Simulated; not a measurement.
**TiSiH₃+ (singlet): correlated methods under varied settings at a displaced geometry (v1)**

What do other methods and options give for TiSiH₃+ (singlet) at this geometry, and how long do they take?

Program: an electronic-structure code, Gaussian basis. Level of theory: the settings change from run to run. These are calculated values, not measurements.

7 further runs of the same task are left out: 3 that didn't finish, 4 set aside as unsound or not needed.

### 1 What is computed

The geometry is a PBE0/def2-TZVP stationary point (not a proven minimum) with its atoms shifted at random (size 0.040 Å).

5 atoms, charge 1, spin multiplicity 1.

Atoms are counted from 1 here; the program's logs count them from 0.

Bond lengths: Ti1–Si2 2.170 Å, Ti1–H3 1.888 Å, Ti1–H5 1.907 Å, Si2–H3 1.664 Å, Si2–H4 1.510 Å, Si2–H5 1.640 Å. Angles: Si2–Ti1–H3 47.8°, Si2–Ti1–H5 46.9°, H3–Ti1–H5 87.5°, Ti1–Si2–H3 57.2°, Ti1–Si2–H4 154.0°, Ti1–Si2–H5 58.1°, H3–Si2–H4 112.2°, H3–Si2–H5 105.2°, H4–Si2–H5 109.4°, Ti1–H3–Si2 75.0°, Ti1–H5–Si2 75.0°.

As a file:

```
Ti   -0.0125    0.0055    0.8496
Si    0.0718   -0.0107   -1.3185
H    -0.3623    1.3358   -0.4430
H    -0.5370   -0.0142   -2.7001
H    -0.5075   -1.2852   -0.4647
```

### 2 MP2 on UHF/def2-SVP

in.yaml

```yaml
crystal:
  periodic: [false, false, false]
  atoms:
    - {symbol: Ti, position_ang: [-0.012502, 0.005485, 0.849585]}
    - {symbol: Si, position_ang: [0.071793, -0.010658, -1.318497]}
    - {symbol: H, position_ang: [-0.362311, 1.335846, -0.443023]}
    - {symbol: H, position_ang: [-0.536970, -0.014161, -2.700075]}
    - {symbol: H, position_ang: [-0.507473, -1.285177, -0.464711]}
basis:
  gaussian: {orbitals: def2-SVP, fitting: {mean_field: def2-universal-jkfit}}
total_charge: 1
magnetization: {spin_polarized: true, initial_magnetization: 0}
correlation: {method: mp2, electrons: outside_noble_gas}
```

Started as:

```
$ dft run in.yaml --threads 1 --pin off --events-out ev --progress --plain --max-ram 2393MiB
```

The program printed:

```text
Functional definition: HF
  name "HF"
  cite "Fock, Z. Phys. 61, 126 (1930) doi:10.1007/BF01340294"
  parent pbe
  exchange = exact_x
  correlation = 0
446 factors; integrals over basis functions are off by at most 3.6e-1 eV
mean field evaluation 1: about -30975.5271 eV, gradient 2.3e1 eV
mean field evaluation 2: about -30976.1263 eV, gradient 2.7e1 eV
mean field evaluation 4: about -30980.6665 eV, gradient 2.5e0 eV
mean field evaluation 8: about -30981.0263 eV, gradient 1.7e-1 eV
mean field evaluation 16: about -30981.0265 eV, gradient 2.2e-2 eV
mean field evaluation 32: about -30981.0266 eV, gradient 1.3e-5 eV
mean field evaluation 64: about -30981.8292 eV, gradient 1.5e0 eV
mean field evaluation 96: about -30981.9003 eV, gradient 1.7e-1 eV
mean field evaluation 128: about -30981.8968 eV, gradient 2.6e-1 eV
mean field evaluation 160: about -30980.9101 eV, gradient 1.6e0 eV
mean field evaluation 192: about -30980.8734 eV, gradient 1.4e0 eV
mean field -30981.90629725 eV, -1138.5640561337 hartree, gradient 1.4e-7 eV, S^2 0.970369; 16 other end points of the search recorded, 0 dependent functions left out
14 core orbitals not correlated: weight in the atoms' cores, before any rotation towards them, 0.999 or more for the frozen orbitals, at most 0.001 for the correlated occupied ones
reference -30981.90629725 eV, -1138.5640561337 hartree; 5, 5 occupied and 45, 45 virtual orbitals, 446 factors
second order -4.23657878 eV of doubles, -0.00000000 eV of singles
Total energy: -30986.14287603 eV, -1138.7197475323 hartree
```

It took 12 s on 1 thread of Arm Neoverse V2, shared host.

From the report: ⟨S²⟩ of the determinant 0.970 (pure singlet: 0.00). The determinant is far from a pure spin state, so its energy mixes those of several spin states (harmless only where they are near-degenerate, as at dissociation).

### 3 CCSDT(Q) on RHF/STO-3G

in.yaml: that of step 2 with these lines changed.

```diff
@@ -9,5 +9,5 @@
 basis:
-  gaussian: {orbitals: def2-SVP, fitting: {mean_field: def2-universal-jkfit}}
+  gaussian: {orbitals: STO-3G}
 total_charge: 1
-magnetization: {spin_polarized: true, initial_magnetization: 0}
-correlation: {method: mp2, electrons: outside_noble_gas}
+magnetization: {spin_polarized: false}
+correlation: {method: ccsdt_q, electrons: valence, diis_vectors: 2}
```

Same command.

The program printed, shortened:

```text
Functional definition: HF
  name "HF"
  cite "Fock, Z. Phys. 61, 126 (1930) doi:10.1007/BF01340294"
  parent pbe
[...]
594 factors; integrals over basis functions are off by at most 1.7e-7 eV
[...]
mean field -30660.33945391 eV, -1126.7466926066 hartree, gradient 2.0e-6 eV, S^2 0.000000; 3 other end points of the search recorded, 0 dependent functions left out; unrestricted orbitals would lower it
determinant -30660.33945391 eV, -1126.7466926066 hartree, with singles and doubles -30665.78341764 eV, -1126.9467545837 hartree
determinant -30657.92385750 eV, -1126.6579210760 hartree, with singles and doubles -30662.48801460 eV, -1126.8256507559 hartree
10 core orbitals not correlated: weight in the atoms' cores, before any rotation towards them, 0.999 or more for the frozen orbitals, at most 0.000 for the correlated occupied ones
reference -30660.33945391 eV, -1126.7466926066 hartree; 9, 9 occupied and 11, 11 virtual orbitals, 594 factors
second order -4.33014474 eV of doubles, -0.00000000 eV of singles
cycle   1  -4.95698931 eV  change   -6.3e-1 eV  update   1.1e-1
[...]
cycle  30  -5.67160127 eV  change   -4.7e-8 eV  update   1.9e-6
perturbative correction -0.01335286 eV, -0.0004907087 hartree
Total energy: -30666.02440804 eV, -1126.9556108177 hartree
```

It took 2.1 s on 1 thread of Arm Neoverse V2, shared host.

From the report: correlation -5.6850 eV; T1 0.027; largest double amplitude 0.12.

### 4 CISD/def2-SVP

in.yaml: that of step 3 with these lines changed.

```diff
@@ -9,5 +9,5 @@
 basis:
-  gaussian: {orbitals: STO-3G}
+  gaussian: {orbitals: def2-SVP}
 total_charge: 1
-magnetization: {spin_polarized: false}
-correlation: {method: ccsdt_q, electrons: valence, diis_vectors: 2}
+correlation: {active_space: {ras: {orbitals: [5, 0, 45], electrons: 10, max_holes: 2, max_particles: 2}, fixed_orbitals: true}}
+scf: {lower_state_search: full}
```

Same command.

The program printed, shortened:

```text
Functional definition: HF
  name "HF"
  cite "Fock, Z. Phys. 61, 126 (1930) doi:10.1007/BF01340294"
  parent pbe
[...]
673 factors; integrals over basis functions are off by at most 1.1e-3 eV
[...]
mean field -30981.02721635 eV, -1138.5317505063 hartree, gradient 2.7e-6 eV, S^2 0.000000; 12 other end points of the search recorded, 0 dependent functions left out
reference -30981.02721635 eV, -1138.5317505063 hartree; 19, 19 occupied and 45, 45 virtual orbitals, 673 factors
state -30986.36841734 eV, -1138.7280360223 hartree
Total energy: -30986.36841734 eV, -1138.7280360223 hartree
```

Run time: 3.7 s. Hardware: 1 thread of Arm Neoverse V2, shared host.

From the report: 70,876 determinants.

### 5 CASCI(4,3)/STO-3G

in.yaml: that of step 4 with these lines changed.

```diff
@@ -9,5 +9,6 @@
 basis:
-  gaussian: {orbitals: def2-SVP}
+  gaussian: {orbitals: STO-3G}
 total_charge: 1
-correlation: {active_space: {ras: {orbitals: [5, 0, 45], electrons: 10, max_holes: 2, max_particles: 2}, fixed_orbitals: true}}
-scf: {lower_state_search: full}
+correlation: {active_space: {window: {electrons: 4, orbitals: 3}, fixed_orbitals: true}}
+scf: {lower_state_search: off}
+output: {forces: true}
```

Launched as before.

The program printed, shortened:

```text
Functional definition: HF
  name "HF"
  cite "Fock, Z. Phys. 61, 126 (1930) doi:10.1007/BF01340294"
  parent pbe
[...]
379 factors; integrals over basis functions are off by at most 1.6e-4 eV
[...]
mean field -30660.33937305 eV, -1126.7466896353 hartree, gradient 2.2e-6 eV, S^2 0.000000; 0 other end points of the search recorded, 0 dependent functions left out
reference -30660.33937305 eV, -1126.7466896353 hartree; 19, 19 occupied and 11, 11 virtual orbitals, 379 factors
state -30660.54390142 eV, -1126.7542059143 hartree
[...]
Total energy: -30660.54390142 eV, -1126.7542059143 hartree
Atom 0 at    -0.012502     0.005485     0.849585 Å, force     0.779599    -0.060131     0.979218 eV/Å
Atom 1 at     0.071793    -0.010658    -1.318497 Å, force     0.962996    -0.103372    -3.768165 eV/Å
Atom 2 at    -0.362311     1.335846    -0.443023 Å, force    -1.394746    -1.848503     0.389206 eV/Å
Atom 3 at    -0.536970    -0.014161    -2.700075 Å, force     0.835575     0.071272     1.831965 eV/Å
Atom 4 at    -0.507473    -1.285177    -0.464711 Å, force    -1.183424     1.940733     0.567775 eV/Å
Dipole moment:    -0.076891     0.003925     0.207244 e Å
Checks for a lower state left out: starts, cluster_reference, orbital_swaps, neighbouring_geometries, increment
```

It took 0.33 s on 1 thread of Arm Neoverse V2, shared host.

From the report: 9 determinants; active occupations 2.00, 1.91, 0.10.

### 6 CISD/def2-mTZVP

in.yaml: that of step 5 with these lines changed.

```diff
@@ -9,6 +9,5 @@
 basis:
-  gaussian: {orbitals: STO-3G}
+  gaussian: {orbitals: def2-mTZVP}
 total_charge: 1
-correlation: {active_space: {window: {electrons: 4, orbitals: 3}, fixed_orbitals: true}}
+correlation: {active_space: {ras: {orbitals: [9, 0, 45], electrons: 18, max_holes: 2, max_particles: 2}, fixed_orbitals: true}}
 scf: {lower_state_search: off}
-output: {forces: true}
```

Launched as before.

The program printed, shortened:

```text
Functional definition: HF
  name "HF"
  cite "Fock, Z. Phys. 61, 126 (1930) doi:10.1007/BF01340294"
  parent pbe
[...]
631 factors; integrals over basis functions are off by at most 6.6e-4 eV
[...]
mean field -30986.20154761 eV, -1138.7219036730 hartree, gradient 2.0e-6 eV, S^2 0.000000; 0 other end points of the search recorded, 0 dependent functions left out
reference -30986.20154761 eV, -1138.7219036730 hartree; 19, 19 occupied and 45, 45 virtual orbitals, 631 factors
state -30995.22158805 eV, -1139.0533840452 hartree
Total energy: -30995.22158805 eV, -1139.0533840452 hartree
Checks for a lower state left out: stability, starts, cluster_reference, orbital_swaps, neighbouring_geometries, increment
```

Run time: 10 s. Hardware: 1 thread of Arm Neoverse V2, shared host.

From the report: 236,116 determinants.

### 7 The runs in one table

| level | correlated | functions | energy (eV) | time |
| --- | --- | --- | --- | --- |
| MP2 on UHF/def2-SVP | outside noble gas | 64 | -30986.1429 | 12 s |
| CCSDT(Q) on RHF/STO-3G | valence | 30 | -30666.0244 | 2.1 s |
| CISD/def2-SVP | outside noble gas | 64 | -30986.3684 | 3.7 s |
| CASCI(4,3)/STO-3G |  | 30 | -30660.5439 | 0.33 s |
| CISD/def2-mTZVP | valence | 64 | -30995.2216 | 10 s |

### 8 Summary of results

```
quantity                      value
    runs                          5
quickest  CASCI(4,3)/STO-3G, 0.33 s
 slowest  MP2 on UHF/def2-SVP, 12 s
```

In words: Total energies in different bases, with other cores or another treatment of relativity can't be set against each other. MP2 on UHF/def2-SVP took 36 times as long as CASCI(4,3)/STO-3G; the jobs differ in more than the method.
